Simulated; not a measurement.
**Tb3SiTe: one candidate of a structure search**

Aim: relax a trial structure of Tb3SiTe and see where it ends.

Method: DFT PBE, scalar-relativistic, plane waves, PAW; 4f electrons in the core of a trivalent norm-conserving potential.

## (1) The structure to begin with

The structure is cubic, space group Pm-3m (No. 221). Conventional cell: a = 5.055 Å, b = 5.055 Å, c = 5.055 Å, α = 90.00°, β = 90.00°, γ = 90.00°. Tb (site symmetry 4/mmm) has 2 Si at 2.53 Å and 8 Tb at 3.57 Å and 4 Te at 3.57 Å in its first shell of neighbours. Si (site symmetry m-3m) has 6 Tb at 2.53 Å in its first shell of neighbours. Around Te (site symmetry m-3m) lie 12 Tb at 3.57 Å.

Structure file:

```cif
data_structure
_symmetry_space_group_name_H-M 'P 1'
_symmetry_Int_Tables_number 1
_cell_length_a 5.0546
_cell_length_b 5.0546
_cell_length_c 5.0546
_cell_angle_alpha 90.000
_cell_angle_beta 90.000
_cell_angle_gamma 90.000
_cell_volume 129.14
loop_
_atom_site_label
_atom_site_type_symbol
_atom_site_fract_x
_atom_site_fract_y
_atom_site_fract_z
_atom_site_occupancy
Tb1 Tb 0.50000 0.00000 0.50000 1
Tb2 Tb 0.50000 0.50000 0.00000 1
Tb3 Tb 0.00000 0.50000 0.50000 1
Si1 Si 0.50000 0.50000 0.50000 1
Te1 Te 0.00000 0.00000 0.00000 1
```

A structure generator made this guess: species swapped into a database cell of Yb3SnO (Pm-3m, No. 221), with Tb on the Yb sites, Te on the Sn sites and Si on the O sites. Its size is a rough estimate.

## (2) The guess as it stands, on a coarse mesh

input.yaml reads:

```yaml
crystal:
  lattice:
    - [5.05458782, 0.0, 0.0]
    - [0.0, 5.05458782, 0.0]
    - [0.0, 0.0, 5.05458782]
  atoms:
    - { symbol: Tb, position: [0.5, 0.0, 0.5] }
    - { symbol: Tb, position: [0.5, 0.5, 0.0] }
    - { symbol: Tb, position: [0.0, 0.5, 0.5] }
    - { symbol: Si, position: [0.5, 0.5, 0.5] }
    - { symbol: Te, position: [0.0, 0.0, 0.0] }
basis:
  ecutwfc: 690
kpoints:
  mp_grid: { grid: [4, 4, 4] }
hamiltonian:
  xc: pbe
  pseudopotentials:
    kind: paw
    paw: { Tb: "pseudopotentials/pbe/nc/lanthanide_3plus/Tb.nc.paw" }
scf:
  occupations: { method: gaussian, width: 0.1 }
  lower_state_search: "off"
output:
  forces: true
  stress: true
  eigenvalues: true
```

On the command line:

```
> dft run input.yaml --threads 1 --pin off --max-ram 2560MiB --backend cpu --events-out ev --progress --plain --runs-dir out
```

The log of the run, shortened:

```text
Warning: RAYON_NUM_THREADS=1 ignored (pool sized by the plan → 1); use --threads N
Tb: read from a norm-conserving record beside PAW files; such a site has no one-centre terms, and under a hybrid no exact exchange with its core (scaled_semilocal), whatever hamiltonian.pseudopotentials.frozen_core_exchange says
[...]
Pseudopotentials: kind: paw
Pseudopotential: Tb, nc, valence charge 11, recommended cutoff 680.284656 eV (normal), <dir>
Pseudopotential: Si, paw, valence charge 4, recommended cutoff 420 eV (normal), Si.paw
Pseudopotential: Te, paw, valence charge 16, recommended cutoff 420 eV (normal), Te.paw
Functional definition: PBE
[...]
Crystal: 5 atoms, lattice volume = 129.139 Å³
[...]
SCF converged after 8 iterations
Free energy (F): -11098.186990 eV
[...]
E sigma→0 (E₀):  -11098.175992 eV
Entropy (-TS):   -0.021997 eV (-4.399 meV/atom)
Fermi energy:    12.021618 eV
[...]
--- Forces (eV/Å), atoms counted from 1 ---
  atom   1  Tb     0.00000000    -0.00000000    -0.00000000
  atom   2  Tb     0.00000000    -0.00000000    -0.00000000
  atom   3  Tb     0.00000000     0.00000000    -0.00000000
  atom   4  Si     0.00000000    -0.00000000     0.00000000
  atom   5  Te    -0.00000000    -0.00000000     0.00000000
[...]
--- Stress (GPa, compression-positive) ---
       11.357503       0.000000       0.000000
        0.000000      11.357503       0.000000
        0.000000       0.000000      11.357503
  P = ⅓ Tr σ = 11.3575 GPa (113.575 kbar)
--- Band table (eV; the first three rows and the last of 10) ---
[...]
```

It took 4.9 s on 1 thread of Arm Neoverse V2, shared host; peak memory 0.42 GiB.

The probe gives pressure 11.4 GPa, largest force 0.00 eV/Å, gap on this mesh none (metal). A cheap, loose relaxation comes first.

(Part 1 of 3 ends here.)
